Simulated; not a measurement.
# CHGeP (triplet): correlated methods under varied settings at a displaced geometry (v1), part 2 of 2

Gaussian basis; the settings change from run to run. The steps go on from the part before.

### Step 6. BCCD on UHF/cc-pVDZ

The input, in.yaml:

```yaml
crystal:
  periodic: [false, false, false]
  atoms:
    - {symbol: C, position_ang: [0.002337, -0.214079, 1.135024]}
    - {symbol: Ge, position_ang: [0.001504, 0.142280, -0.583997]}
    - {symbol: P, position_ang: [0.049468, 0.016599, -2.700865]}
    - {symbol: H, position_ang: [-0.053309, 0.055200, 2.149839]}
basis:
  gaussian: {orbitals: cc-pVDZ}
magnetization: {spin_polarized: true, initial_magnetization: 2}
correlation: {method: bccd, electrons: outside_noble_gas}
accuracy: high
```

The run is started by

```console
dft run in.yaml --threads 1 --pin off --events-out ev --progress --plain --max-ram 2393MiB
```

Log (excerpt; [...] marks lines left out):

```text
Functional definition: HF
  name "HF"
  cite "Fock, Z. Phys. 61, 126 (1930) doi:10.1007/BF01340294"
  parent pbe
[...]
1280 factors; integrals over basis functions are off by at most 4.4e-9 eV
[...]
mean field -66787.80251046 eV, -2454.4064718608 hartree, gradient 2.1e-8 eV, S^2 2.872190; 10 other end points of the search recorded, 0 dependent functions left out
determinant -66787.80251046 eV, -2454.4064718608 hartree, with singles and doubles -66795.94697954 eV, -2454.7057755791 hartree
determinant -66786.02269951 eV, -2454.3410650147 hartree, with singles and doubles -66794.39751410 eV, -2454.6488337744 hartree
determinant -66785.79497263 eV, -2454.3326962065 hartree, with singles and doubles -66794.22323512 eV, -2454.6424291401 hartree
determinant -66784.69209692 eV, -2454.2921662715 hartree, with singles and doubles -66792.52500531 eV, -2454.5800203456 hartree
determinant -66784.53385982 eV, -2454.2863511655 hartree, with singles and doubles -66793.59231841 eV, -2454.6192433785 hartree
20 core orbitals not correlated: weight in the atoms' cores, before any rotation towards them, 0.997 or more for the frozen orbitals, at most 0.002 for the correlated occupied ones
reference -66787.80251046 eV, -2454.4064718608 hartree; 8, 6 occupied and 36, 38 virtual orbitals, 1280 factors
second order -6.59430691 eV of doubles, -0.00000000 eV of singles
cycle   1  -8.07718502 eV  change    6.7e-2 eV  update   4.5e-2
[...]
cycle  37  -8.08097597 eV  change   8.4e-10 eV  update   1.2e-9
WARN: the results are in doubt because among natural orbitals full CI differs from the method by -0.121 eV
Total energy: -66795.88348643 eV, -2454.7034422503 hartree
In doubt: among natural orbitals full CI differs from the method by -0.121 eV
```

It took 34 s on 1 thread of Arm Neoverse V2, shared host; peak memory 0.32 GiB.

From the report: ⟨S²⟩ of the determinant 2.872 (pure triplet: 2.00); correlation -8.0810 eV; largest double amplitude 0.10. The determinant is far from a pure spin state, so its energy mixes those of several spin states (harmless only where they are near-degenerate, as at dissociation). Mind the lines of doubt at the end of the log.

### Step 7. MP2 on ROHF/STO-3G

in.yaml: that of step 6 with these lines changed.

```diff
@@ -8,5 +8,6 @@
 basis:
-  gaussian: {orbitals: cc-pVDZ}
-magnetization: {spin_polarized: true, initial_magnetization: 2}
-correlation: {method: bccd, electrons: outside_noble_gas}
+  gaussian: {orbitals: STO-3G}
+magnetization: {spin_polarized: false, initial_magnetization: 2}
+correlation: {method: mp2, electrons: valence}
 accuracy: high
+scf: {lower_state_search: full}
```

The command is unchanged.

Log (excerpt; [...] marks lines left out):

```text
Functional definition: HF
  name "HF"
  cite "Fock, Z. Phys. 61, 126 (1930) doi:10.1007/BF01340294"
  parent pbe
[...]
509 factors; integrals over basis functions are off by at most 4.5e-9 eV
[...]
mean field -66026.58111544 eV, -2426.4321015684 hartree, gradient 8.1e-8 eV, S^2 2.000000; 9 other end points of the search recorded, 0 dependent functions left out
[...]
unrestricted determinant -66029.42842415 eV, -2426.5367382336 hartree, S^2 3.1598
15 core orbitals not correlated: weight in the atoms' cores, before any rotation towards them, 1.000 or more for the frozen orbitals, at most 0.000 for the correlated occupied ones
reference -66026.58111544 eV, -2426.4321015684 hartree; 13, 11 occupied and 5, 7 virtual orbitals, 509 factors
second order -5.41086261 eV of doubles, -0.09324415 eV of singles
Total energy: -66032.08522221 eV, -2426.6343737612 hartree
```

Run time: 2.7 s. Hardware: 1 thread of Arm Neoverse V2, shared host.

### Step 8. CCSD on UHF/cc-pVDZ

in.yaml: that of step 7 with these lines changed.

```diff
@@ -8,6 +8,7 @@
 basis:
-  gaussian: {orbitals: STO-3G}
-magnetization: {spin_polarized: false, initial_magnetization: 2}
-correlation: {method: mp2, electrons: valence}
+  gaussian: {orbitals: cc-pVDZ}
+magnetization: {spin_polarized: true, initial_magnetization: 2}
+correlation: {method: ccsd, electrons: outside_noble_gas}
 accuracy: high
-scf: {lower_state_search: full}
+scf: {lower_state_search: light}
+output: {forces: true}
```

Same command.

Log (excerpt; [...] marks lines left out):

```text
Functional definition: HF
  name "HF"
  cite "Fock, Z. Phys. 61, 126 (1930) doi:10.1007/BF01340294"
  parent pbe
[...]
1280 factors; integrals over basis functions are off by at most 4.4e-9 eV
[...]
mean field -66787.80251046 eV, -2454.4064718608 hartree, gradient 2.1e-8 eV, S^2 2.872190; 10 other end points of the search recorded, 0 dependent functions left out
determinant -66787.80251046 eV, -2454.4064718608 hartree, with singles and doubles -66795.94697954 eV, -2454.7057755791 hartree
determinant -66786.02269951 eV, -2454.3410650147 hartree, with singles and doubles -66794.39751410 eV, -2454.6488337744 hartree
determinant -66785.79497263 eV, -2454.3326962065 hartree, with singles and doubles -66794.22323512 eV, -2454.6424291401 hartree
determinant -66784.69209692 eV, -2454.2921662715 hartree, with singles and doubles -66792.52500531 eV, -2454.5800203456 hartree
[...]
20 core orbitals not correlated: weight in the atoms' cores, before any rotation towards them, 0.997 or more for the frozen orbitals, at most 0.002 for the correlated occupied ones
reference -66787.80251046 eV, -2454.4064718608 hartree; 8, 6 occupied and 36, 38 virtual orbitals, 1280 factors
second order -6.59430691 eV of doubles, -0.00000000 eV of singles
cycle   1  -8.14840403 eV  change   -3.9e-3 eV  update   4.9e-3
[...]
cycle  29  -8.16437703 eV  change   9.1e-10 eV  update  9.0e-10
[...]
Total energy: -66795.96688749 eV, -2454.7065071828 hartree
Atom 0 at     0.002337    -0.214079     1.135024 Å, force     0.092879    -0.584352    -1.215380 eV/Å
Atom 1 at     0.001504     0.142280    -0.583997 Å, force    -0.022362     0.217490    -0.145081 eV/Å
Atom 2 at     0.049468     0.016599    -2.700865 Å, force     0.014131    -0.067209    -0.253776 eV/Å
Atom 3 at    -0.053309     0.055200     2.149839 Å, force    -0.084648     0.434071     1.614237 eV/Å
Dipole moment:    -0.010482     0.065994     0.155161 e Å
```

Wall time 46 s (1 thread of Arm Neoverse V2, shared host); peak memory 0.33 GiB.

From the report: ⟨S²⟩ of the determinant 2.872 (pure triplet: 2.00); correlation -8.1644 eV; T1 0.064; largest double amplitude 0.10. The determinant is far from a pure spin state, so its energy mixes those of several spin states (harmless only where they are near-degenerate, as at dissociation).

### Step 9. HF/def2-SVP

The input, in.yaml:

```yaml
crystal:
  periodic: [false, false, false]
  atoms:
    - {symbol: C, position_ang: [0.002337, -0.214079, 1.135024]}
    - {symbol: Ge, position_ang: [0.001504, 0.142280, -0.583997]}
    - {symbol: P, position_ang: [0.049468, 0.016599, -2.700865]}
    - {symbol: H, position_ang: [-0.053309, 0.055200, 2.149839]}
basis:
  gaussian: {orbitals: def2-SVP}
magnetization: {spin_polarized: false, initial_magnetization: 2}
hamiltonian: {xc: hf}
output: {forces: true, orbitals: {seedname: orbitals}}
```

The command is unchanged.

Log (excerpt; [...] marks lines left out):

```text
Functional definition: HF
  name "HF"
  cite "Fock, Z. Phys. 61, 126 (1930) doi:10.1007/BF01340294"
  parent pbe
[...]
670 factors; integrals over basis functions are off by at most 1.6e-3 eV
[...]
mean field -66776.14026389 eV, -2453.9778922045 hartree, gradient 5.9e-6 eV, S^2 2.000000; 8 other end points of the search recorded, 0 dependent functions left out
[...]
reference -66776.14026389 eV, -2453.9778922045 hartree; 28, 26 occupied and 41, 43 virtual orbitals, 670 factors
Total energy: -66776.14026389 eV, -2453.9778922045 hartree
Atom 0 at     0.002337    -0.214079     1.135024 Å, force     0.062336    -0.170990    -1.920805 eV/Å
Atom 1 at     0.001504     0.142280    -0.583997 Å, force    -0.008217    -0.041507     0.595659 eV/Å
Atom 2 at     0.049468     0.016599    -2.700865 Å, force     0.000876    -0.055897     0.284004 eV/Å
Atom 3 at    -0.053309     0.055200     2.149839 Å, force    -0.054995     0.268394     1.041142 eV/Å
Dipole moment:    -0.021599     0.170075     0.251280 e Å
```

Run time: 9.5 s. Hardware: 1 thread of Arm Neoverse V2, shared host.

### Step 10. BCCD on UHF/cc-pVDZ

in.yaml: that of step 9 with these lines changed.

```diff
@@ -8,5 +8,5 @@
 basis:
-  gaussian: {orbitals: def2-SVP}
-magnetization: {spin_polarized: false, initial_magnetization: 2}
-hamiltonian: {xc: hf}
-output: {forces: true, orbitals: {seedname: orbitals}}
+  gaussian: {orbitals: cc-pVDZ}
+magnetization: {spin_polarized: true, initial_magnetization: 2}
+correlation: {method: bccd, electrons: outside_noble_gas, diis_vectors: 1}
+output: {forces: true}
```

Same command.

Log (excerpt; [...] marks lines left out):

```text
Functional definition: HF
  name "HF"
  cite "Fock, Z. Phys. 61, 126 (1930) doi:10.1007/BF01340294"
  parent pbe
[...]
698 factors; integrals over basis functions are off by at most 6.2e-4 eV
[...]
mean field -66787.80235485 eV, -2454.4064661425 hartree, gradient 2.2e-6 eV, S^2 2.872191; 10 other end points of the search recorded, 0 dependent functions left out
determinant -66787.80235485 eV, -2454.4064661425 hartree, with singles and doubles -66795.94681653 eV, -2454.7057695886 hartree
determinant -66786.02253883 eV, -2454.3410591101 hartree, with singles and doubles -66794.39734617 eV, -2454.6488276031 hartree
determinant -66785.79480832 eV, -2454.3326901683 hartree, with singles and doubles -66794.22306167 eV, -2454.6424227657 hartree
determinant -66784.69192416 eV, -2454.2921599227 hartree, with singles and doubles -66792.52482852 eV, -2454.5800138486 hartree
[...]
reference -66787.80235485 eV, -2454.4064661425 hartree; 8, 6 occupied and 36, 38 virtual orbitals, 698 factors
second order -6.59429491 eV of doubles, -0.00000000 eV of singles
cycle   1  -8.07717865 eV  change    6.7e-2 eV  update   4.5e-2
[...]
cycle  56  -8.08096942 eV  change   -3.3e-7 eV  update   8.8e-7
WARN: the results are in doubt because among natural orbitals full CI differs from the method by -0.121 eV
[...]
Total energy: -66795.88332428 eV, -2454.7034362913 hartree
Atom 0 at     0.002337    -0.214079     1.135024 Å, force     0.093322    -0.585743    -1.235045 eV/Å
Atom 1 at     0.001504     0.142280    -0.583997 Å, force    -0.021954     0.221649    -0.185699 eV/Å
Atom 2 at     0.049468     0.016599    -2.700865 Å, force     0.013126    -0.069111    -0.189287 eV/Å
Atom 3 at    -0.053309     0.055200     2.149839 Å, force    -0.084495     0.433206     1.610031 eV/Å
Dipole moment:    -0.010522     0.065502     0.159844 e Å
In doubt: among natural orbitals full CI differs from the method by -0.121 eV
```

It took 30 s on 1 thread of Arm Neoverse V2, shared host.

From the report: ⟨S²⟩ of the determinant 2.872 (pure triplet: 2.00); correlation -8.0810 eV; largest double amplitude 0.10. The determinant is far from a pure spin state, so its energy mixes those of several spin states (harmless only where they are near-degenerate, as at dissociation). Mind the lines of doubt at the end of the log.

### Step 11. The runs in one table

 † marks a result that the program doubts.

```
                                         level         correlated  functions  energy (eV)   time
              MRCISD+Q(relaxed)(10,6)/STO-3G †  outside noble gas         33  -66032.7008    7 s
                         CCSD on ROHF/STO-3G †  outside noble gas         33  -66032.4747  4.5 s
                                    HF/cc-pVDZ                            64  -66786.3871  1.1 s
CASSCF(2,5)/STO-3G (lowest root of an average)                            33  -66026.2511    3 s
                         BCCD on UHF/cc-pVDZ †  outside noble gas         64  -66795.8835   34 s
                            MP2 on ROHF/STO-3G            valence         33  -66032.0852  2.7 s
                           CCSD on UHF/cc-pVDZ  outside noble gas         64  -66795.9669   46 s
                                   HF/def2-SVP                            69  -66776.1403  9.5 s
                         BCCD on UHF/cc-pVDZ †  outside noble gas         64  -66795.8833   30 s
```

### Step 12. Summary of results

This closing draws on all 2 parts.

| quantity | value |
| --- | --- |
| runs | 9 |
| quickest | HF/cc-pVDZ, 1.1 s |
| slowest | CCSD on UHF/cc-pVDZ, 46 s |

**Reading.** Total energies in different bases, with other cores or another treatment of relativity can't be set against each other. CCSD on UHF/cc-pVDZ took 41 times as long as HF/cc-pVDZ; the jobs differ in more than the method.
